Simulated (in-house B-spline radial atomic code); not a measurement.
# Np⁴⁴⁺: binding energies from hole states

Wanted: ΔSCF binding energies of Np⁴⁴⁺.

The numbers are computed with in-house B-spline radial atomic code version 1 (Dirac-Hartree-Fock, average of configuration, Fermi nucleus, basis-set limit), except any that are marked as measured or tabulated.

## Step 1: The atom as given

```
element       : neptunium (Z = 93)
charge        : +44
electrons     : 49
configuration : [Kr] 4d10 4f3
Hamiltonian   : Dirac-Coulomb
nucleus       : Fermi, rms radius 5.744 fm
```

The outer shells:

[Kr] 4d10 4f3
```
[Kr] core
4d [↑↓][↑↓][↑↓][↑↓][↑↓]
4f [↑ ][↑ ][↑ ][  ][  ][  ][  ]
```

The boxes draw the filling by Hund's rule, which heavy ions in jj coupling don't follow; these runs average over all states of the configuration.

Settings of the run:

```ini
Z = 93
electrons = 49.0
configuration = [Kr] 4d10 4f3
hamiltonian = dirac
method = hf
spin_polarised = False
nucleus = fermi
rms_radius = 5.743554869145866
mass_number = 237
atomic_mass = 237.04817164
speed_of_light = 137.035999084
```

The reference is known from an earlier run: -27642.359426 hartree in all. Up to eight levels, counted from the top:

```csv
orbital,occupation,energy (eV),<r> (bohr)
3d5/2,6,-5598.61,0.1373
4s1/2,2,-3246.77,0.3000
4p1/2,2,-3076.67,0.2964
4p3/2,4,-2788.16,0.3249
4d3/2,4,-2518.43,0.3150
4d5/2,6,-2462.04,0.3232
4f5/2,1.28571,-2153.41,0.2957
4f7/2,1.71429,-2137.27,0.2992
```

## Step 2: The 3d5/2 hole

In configurations, a minus sign after the shell means j = l − 1/2 and a plus sign j = l + 1/2; the count of electrons follows.

Changes to the settings of step 1:

```diff
@@ -1,4 +1,4 @@
 Z = 93
-electrons = 49.0
-configuration = [Kr] 4d10 4f3
+electrons = 48.0
+configuration = 1s2 2s2 2p6 3s2 3p6 3d-4 3d+5 4s2 4p6 4d10 4f3
 hamiltonian = dirac
```

Results of the run (chosen fields of its result record, rounded):

```text
{
  "status": "converged",
  "iterations": 8,
  "energy [hartree]": {"total": -27437.0999362, "kinetic": 34034.6535177, "nuclear": -67378.8721332, "coulomb": 6290.58447757, "exact_exchange": -383.465798359},
  "breit [hartree]": {"gaunt": 42.73172, "retardation": -4.454177, "frequency_dependence": -1.058358},
  "qed [hartree]": {"self_energy": 35.47781, "uehling": -8.998565, "wichmann_kroll": 0.4849565},
  "total_with_corrections [hartree]": -27372.8792707,
  "orbitals [hartree, bohr; first row names the columns]": [
    ["name", "occ", "eps", "<r>"],
    ["1s1/2", 2.0, -4470.3728, 0.01344],
    ["2s1/2", 2.0, -907.92783, 0.055567],
    ["2p1/2", 2.0, -877.72986, 0.044992],
    ["2p3/2", 4.0, -728.8811, 0.055285],
    ["3s1/2", 2.0, -288.01178, 0.14346],
    ["3p1/2", 2.0, -274.61874, 0.13468],
    ["3p3/2", 4.0, -238.93539, 0.1525],
    ["3d3/2", 4.0, -218.36703, 0.13126],
    ["3d5/2", 5.0, -211.17766, 0.1372],
    ["4s1/2", 2.0, -122.64462, 0.29773],
    ["4p1/2", 2.0, -116.44707, 0.29379],
    ["4p3/2", 4.0, -105.60006, 0.32189],
    ["4d3/2", 4.0, -95.818595, 0.31117],
    ["4d5/2", 6.0, -93.635811, 0.31874],
    ["4f5/2", 1.2857, -82.524136, 0.29059],
    ["4f7/2", 1.7143, -81.819185, 0.29448]
  ],
  "sum_r [bohr^k]": {"-1": 724.6614, "1": 9.332647, "2": 2.716163},
  "energy_minus_base [hartree]": 205.25949,
  "energy_minus_base_with_corrections [hartree]": 205.020578
}
```

Wall time 0.72 s (1 thread, shared host).

energy_minus_base is the energy less that of the reference run.

## Step 3: The 4s hole

Changes to the settings of step 2:

```diff
@@ -2,3 +2,3 @@
 electrons = 48.0
-configuration = 1s2 2s2 2p6 3s2 3p6 3d-4 3d+5 4s2 4p6 4d10 4f3
+configuration = 1s2 2s2 2p6 3s2 3p6 3d10 4s1 4p6 4d10 4f3
 hamiltonian = dirac
```

Result record:

```text
{
  "status": "converged",
  "iterations": 8,
  "energy [hartree]": {"total": -27523.1278437, "kinetic": 34076.035026, "nuclear": -67583.6531442, "coulomb": 6371.87020129, "exact_exchange": -387.379926711},
  "breit [hartree]": {"gaunt": 42.8586, "retardation": -4.475508, "frequency_dependence": -1.062894},
  "qed [hartree]": {"self_energy": 35.30983, "uehling": -8.953417, "wichmann_kroll": 0.4826526},
  "total_with_corrections [hartree]": -27458.9315136,
  "orbitals [hartree, bohr; first row names the columns]": [
    ["name", "occ", "eps", "<r>"],
    ["1s1/2", 2.0, -4467.4747, 0.013439],
    ["2s1/2", 2.0, -904.77374, 0.055588],
    ["2p1/2", 2.0, -874.54942, 0.044997],
    ["2p3/2", 4.0, -725.88291, 0.055316],
    ["3s1/2", 2.0, -286.04086, 0.14396],
    ["3p1/2", 2.0, -272.4996, 0.13509],
    ["3p3/2", 4.0, -237.29912, 0.15296],
    ["3d3/2", 4.0, -216.11559, 0.13186],
    ["3d5/2", 6.0, -209.06073, 0.13711],
    ["4s1/2", 1.0, -122.14226, 0.29877],
    ["4p1/2", 2.0, -115.57034, 0.29522],
    ["4p3/2", 4.0, -104.86523, 0.32355],
    ["4d3/2", 4.0, -95.163078, 0.3131],
    ["4d5/2", 6.0, -93.06011, 0.3212],
    ["4f5/2", 1.2857, -81.896223, 0.29324],
    ["4f7/2", 1.7143, -81.289914, 0.29674]
  ],
  "sum_r [bohr^k]": {"-1": 726.8624, "1": 9.218089, "2": 2.666728},
  "energy_minus_base [hartree]": 119.231582,
  "energy_minus_base_with_corrections [hartree]": 118.968335
}
```

It took 0.72 s on 1 thread, shared host.

## Step 4: The 4p1/2 hole

Changes to the settings of step 3:

```diff
@@ -2,3 +2,3 @@
 electrons = 48.0
-configuration = 1s2 2s2 2p6 3s2 3p6 3d10 4s1 4p6 4d10 4f3
+configuration = 1s2 2s2 2p6 3s2 3p6 3d10 4s2 4p-1 4p+4 4d10 4f3
 hamiltonian = dirac
```

Result record:

```text
{
  "status": "converged",
  "iterations": 8,
  "energy [hartree]": {"total": -27529.3850222, "kinetic": 34085.0854116, "nuclear": -67596.2525539, "coulomb": 6369.61312708, "exact_exchange": -387.831006966},
  "breit [hartree]": {"gaunt": 42.76467, "retardation": -4.466222, "frequency_dependence": -1.065606},
  "qed [hartree]": {"self_energy": 35.44679, "uehling": -8.987734, "wichmann_kroll": 0.4842926},
  "total_with_corrections [hartree]": -27465.1715093,
  "orbitals [hartree, bohr; first row names the columns]": [
    ["name", "occ", "eps", "<r>"],
    ["1s1/2", 2.0, -4467.7263, 0.013439],
    ["2s1/2", 2.0, -904.93657, 0.055578],
    ["2p1/2", 2.0, -874.57791, 0.045002],
    ["2p3/2", 4.0, -725.99884, 0.055312],
    ["3s1/2", 2.0, -286.18009, 0.14381],
    ["3p1/2", 2.0, -272.43644, 0.13523],
    ["3p3/2", 4.0, -237.36395, 0.15295],
    ["3d3/2", 4.0, -216.13376, 0.13184],
    ["3d5/2", 6.0, -209.11248, 0.1371],
    ["4s1/2", 2.0, -121.82088, 0.299],
    ["4p1/2", 1.0, -115.92045, 0.29496],
    ["4p3/2", 4.0, -105.05004, 0.32332],
    ["4d3/2", 4.0, -95.004213, 0.31324],
    ["4d5/2", 6.0, -93.131548, 0.32109],
    ["4f5/2", 1.2857, -81.855396, 0.29318],
    ["4f7/2", 1.7143, -81.325992, 0.29669]
  ],
  "sum_r [bohr^k]": {"-1": 726.9986, "1": 9.220465, "2": 2.667574},
  "energy_minus_base [hartree]": 112.974404,
  "energy_minus_base_with_corrections [hartree]": 112.728339
}
```

It took 0.71 s on 1 thread, shared host.

## Step 5: The 4p3/2 hole

Changes to the settings of step 4:

```diff
@@ -2,3 +2,3 @@
 electrons = 48.0
-configuration = 1s2 2s2 2p6 3s2 3p6 3d10 4s2 4p-1 4p+4 4d10 4f3
+configuration = 1s2 2s2 2p6 3s2 3p6 3d10 4s2 4p-2 4p+3 4d10 4f3
 hamiltonian = dirac
```

Result record:

```text
{
  "status": "converged",
  "iterations": 8,
  "energy [hartree]": {"total": -27539.9678205, "kinetic": 34125.5404582, "nuclear": -67656.6075884, "coulomb": 6379.48307631, "exact_exchange": -388.383766636},
  "breit [hartree]": {"gaunt": 42.86222, "retardation": -4.466577, "frequency_dependence": -1.045438},
  "qed [hartree]": {"self_energy": 35.44825, "uehling": -8.994926, "wichmann_kroll": 0.4847418},
  "total_with_corrections [hartree]": -27475.6423843,
  "orbitals [hartree, bohr; first row names the columns]": [
    ["name", "occ", "eps", "<r>"],
    ["1s1/2", 2.0, -4467.2317, 0.013439],
    ["2s1/2", 2.0, -904.64042, 0.055582],
    ["2p1/2", 2.0, -874.37406, 0.044996],
    ["2p3/2", 4.0, -725.66649, 0.05532],
    ["3s1/2", 2.0, -285.94488, 0.14385],
    ["3p1/2", 2.0, -272.33777, 0.1351],
    ["3p3/2", 4.0, -237.08579, 0.15316],
    ["3d3/2", 4.0, -215.93649, 0.13187],
    ["3d5/2", 6.0, -208.86792, 0.13714],
    ["4s1/2", 2.0, -121.71845, 0.29901],
    ["4p1/2", 2.0, -115.65149, 0.29527],
    ["4p3/2", 3.0, -104.99288, 0.32331],
    ["4d3/2", 4.0, -95.106462, 0.31326],
    ["4d5/2", 6.0, -92.900498, 0.32138],
    ["4f5/2", 1.2857, -81.797481, 0.29354],
    ["4f7/2", 1.7143, -81.16079, 0.297]
  ],
  "sum_r [bohr^k]": {"-1": 727.6477, "1": 9.19654, "2": 2.65097},
  "energy_minus_base [hartree]": 102.391605,
  "energy_minus_base_with_corrections [hartree]": 102.257464
}
```

Wall time 0.73 s (1 thread, shared host).

## Step 6: The 4d3/2 hole

Changes to the settings of step 5:

```diff
@@ -2,3 +2,3 @@
 electrons = 48.0
-configuration = 1s2 2s2 2p6 3s2 3p6 3d10 4s2 4p-2 4p+3 4d10 4f3
+configuration = 1s2 2s2 2p6 3s2 3p6 3d10 4s2 4p6 4d-3 4d+6 4f3
 hamiltonian = dirac
```

Result record:

```text
{
  "status": "converged",
  "iterations": 8,
  "energy [hartree]": {"total": -27549.8901015, "kinetic": 34136.6808914, "nuclear": -67673.724495, "coulomb": 6376.3812941, "exact_exchange": -389.227792029},
  "breit [hartree]": {"gaunt": 42.91257, "retardation": -4.480515, "frequency_dependence": -1.061058},
  "qed [hartree]": {"self_energy": 35.47346, "uehling": -8.995059, "wichmann_kroll": 0.4847672},
  "total_with_corrections [hartree]": -27485.5187163,
  "orbitals [hartree, bohr; first row names the columns]": [
    ["name", "occ", "eps", "<r>"],
    ["1s1/2", 2.0, -4467.1278, 0.01344],
    ["2s1/2", 2.0, -904.7445, 0.055583],
    ["2p1/2", 2.0, -874.38355, 0.044998],
    ["2p3/2", 4.0, -725.81438, 0.055318],
    ["3s1/2", 2.0, -286.06067, 0.14382],
    ["3p1/2", 2.0, -272.41401, 0.13508],
    ["3p3/2", 4.0, -237.23384, 0.15297],
    ["3d3/2", 4.0, -215.96258, 0.13204],
    ["3d5/2", 6.0, -208.99472, 0.13711],
    ["4s1/2", 2.0, -121.927, 0.29898],
    ["4p1/2", 2.0, -115.5179, 0.29526],
    ["4p3/2", 4.0, -105.01846, 0.32339],
    ["4d3/2", 3.0, -95.153053, 0.313],
    ["4d5/2", 6.0, -93.081158, 0.32122],
    ["4f5/2", 1.2857, -81.718595, 0.2933],
    ["4f7/2", 1.7143, -81.25105, 0.29691]
  ],
  "sum_r [bohr^k]": {"-1": 727.8317, "1": 9.204278, "2": 2.655366},
  "energy_minus_base [hartree]": 92.4693243,
  "energy_minus_base_with_corrections [hartree]": 92.3811321
}
```

Wall time 0.76 s (1 thread, shared host).

Radial density 4πr²n(r) and radial functions P(r) = rR(r):

```csv
r (bohr),4πr²n,4d5/2,4f7/2
0.00111,27.71,0.0001,0.0000
0.00160,43.44,0.0001,0.0000
0.00230,65.13,0.0004,0.0000
0.00331,92.24,0.0012,0.0000
0.00477,120.6,0.0033,0.0000
0.00687,140.9,0.0089,0.0001
0.00989,143.7,0.0236,0.0004
0.0142,131.5,0.0597,0.0016
0.0205,129.2,0.1444,0.0059
0.0295,158.2,0.3196,0.0205
0.0425,180.3,0.6291,0.0662
0.0612,153.8,1.0336,0.1928
0.0882,153.6,1.2657,0.4887
0.127,164.8,0.8098,1.0248
0.183,94.05,-0.5473,1.6790
0.263,87.95,-1.8534,1.9735
0.379,59.30,-1.7669,1.4843
0.546,8.032,-0.7052,0.5978
0.786,0.1367,-0.0976,0.0977
1.13,0.0001491,-0.0032,0.0043
```

On the record's full grid the radial density has clear maxima near r = 0.0082, 0.043, 0.11, 0.26 bohr.

X-ray form factor of the spherical density:

```csv
sinθ/λ (1/Å),f (electrons)
0,48.000
0.1,47.805
0.2,47.227
0.3,46.287
0.4,45.020
0.6,41.690
0.8,37.667
1,33.408
1.4,25.650
1.8,20.092
2.5,14.914
4,9.044
6,5.209
```

## Step 7: The 4d5/2 hole

Changes to the settings of step 6:

```diff
@@ -2,3 +2,3 @@
 electrons = 48.0
-configuration = 1s2 2s2 2p6 3s2 3p6 3d10 4s2 4p6 4d-3 4d+6 4f3
+configuration = 1s2 2s2 2p6 3s2 3p6 3d10 4s2 4p6 4d-4 4d+5 4f3
 hamiltonian = dirac
```

Result record:

```text
{
  "status": "converged",
  "iterations": 8,
  "energy [hartree]": {"total": -27551.9550553, "kinetic": 34143.0166744, "nuclear": -67684.7503539, "coulomb": 6379.12302447, "exact_exchange": -389.344400342},
  "breit [hartree]": {"gaunt": 42.94432, "retardation": -4.480628, "frequency_dependence": -1.059442},
  "qed [hartree]": {"self_energy": 35.46831, "uehling": -8.99494, "wichmann_kroll": 0.4847613},
  "total_with_corrections [hartree]": -27487.5554482,
  "orbitals [hartree, bohr; first row names the columns]": [
    ["name", "occ", "eps", "<r>"],
    ["1s1/2", 2.0, -4467.0075, 0.01344],
    ["2s1/2", 2.0, -904.65009, 0.055584],
    ["2p1/2", 2.0, -874.34656, 0.045001],
    ["2p3/2", 4.0, -725.67854, 0.055318],
    ["3s1/2", 2.0, -286.00121, 0.14383],
    ["3p1/2", 2.0, -272.37489, 0.13509],
    ["3p3/2", 4.0, -237.16406, 0.15297],
    ["3d3/2", 4.0, -215.99012, 0.13186],
    ["3d5/2", 6.0, -208.87854, 0.1373],
    ["4s1/2", 2.0, -121.89606, 0.29902],
    ["4p1/2", 2.0, -115.71627, 0.29527],
    ["4p3/2", 4.0, -104.88421, 0.32351],
    ["4d3/2", 4.0, -95.152937, 0.31322],
    ["4d5/2", 5.0, -93.035439, 0.32115],
    ["4f5/2", 1.2857, -81.816977, 0.2935],
    ["4f7/2", 1.7143, -81.12418, 0.29691]
  ],
  "sum_r [bohr^k]": {"-1": 727.9503, "1": 9.197809, "2": 2.650794},
  "energy_minus_base [hartree]": 90.4043704,
  "energy_minus_base_with_corrections [hartree]": 90.3444002
}
```

Run time: 0.76 s. Hardware: 1 thread, shared host.

## Step 8: The 4f hole

Changes to the settings of step 7:

```diff
@@ -2,3 +2,3 @@
 electrons = 48.0
-configuration = 1s2 2s2 2p6 3s2 3p6 3d10 4s2 4p6 4d-4 4d+5 4f3
+configuration = 1s2 2s2 2p6 3s2 3p6 3d10 4s2 4p6 4d10 4f2
 hamiltonian = dirac
```

Result record:

```text
{
  "status": "converged",
  "iterations": 8,
  "energy [hartree]": {"total": -27563.6536727, "kinetic": 34155.5220802, "nuclear": -67705.3715959, "coulomb": 6378.35068069, "exact_exchange": -392.154837681},
  "breit [hartree]": {"gaunt": 43.00075, "retardation": -4.489715, "frequency_dependence": -1.060531},
  "qed [hartree]": {"self_energy": 35.4717, "uehling": -8.994599, "wichmann_kroll": 0.4847432},
  "total_with_corrections [hartree]": -27499.2040668,
  "orbitals [hartree, bohr; first row names the columns]": [
    ["name", "occ", "eps", "<r>"],
    ["1s1/2", 2.0, -4466.7808, 0.01344],
    ["2s1/2", 2.0, -904.54091, 0.055591],
    ["2p1/2", 2.0, -874.17713, 0.045007],
    ["2p3/2", 4.0, -725.59162, 0.055329],
    ["3s1/2", 2.0, -286.16644, 0.14385],
    ["3p1/2", 2.0, -272.51056, 0.13512],
    ["3p3/2", 4.0, -237.33168, 0.153],
    ["3d3/2", 4.0, -216.08722, 0.13189],
    ["3d5/2", 6.0, -209.04352, 0.13714],
    ["4s1/2", 2.0, -122.06576, 0.29886],
    ["4p1/2", 2.0, -115.81789, 0.29511],
    ["4p3/2", 4.0, -105.09843, 0.32324],
    ["4d3/2", 4.0, -95.203805, 0.31303],
    ["4d5/2", 6.0, -93.101777, 0.32111],
    ["4f5/2", 0.85714, -81.95409, 0.29307],
    ["4f7/2", 1.1429, -81.348421, 0.29656]
  ],
  "sum_r [bohr^k]": {"-1": 728.172, "1": 9.219548, "2": 2.666715},
  "energy_minus_base [hartree]": 78.705753,
  "energy_minus_base_with_corrections [hartree]": 78.6957816
}
```

Run time: 0.7 s. Hardware: 1 thread, shared host.

## Step 9: Binding energies

| hole | ΔSCF (eV) | with Breit, QED, recoil (eV) | −ε of the parent (eV) | −ε less ΔSCF (eV) |
| --- | --- | --- | --- | --- |
| 3d5/2 | 5585.40 | 5578.89 | 5598.61 | 13.22 |
| 4s | 3244.46 | 3237.29 | 3246.77 | 2.32 |
| 4p1/2 | 3074.19 | 3067.49 | 3076.67 | 2.48 |
| 4p3/2 | 2786.22 | 2782.57 | 2788.16 | 1.95 |
| 4d3/2 | 2516.22 | 2513.82 | 2518.43 | 2.21 |
| 4d5/2 | 2460.03 | 2458.40 | 2462.04 | 2.01 |
| 4f | 2141.69 | 2141.42 | - | - |

Relaxation of the remaining electrons brings each binding energy under −ε, by 13.2 eV for 3d5/2 and 2.01 eV for 4d5/2. A dash stands where an open shell is averaged over j, so that no single parent level belongs to the hole. Values are for the free ion, measured from the vacuum level.
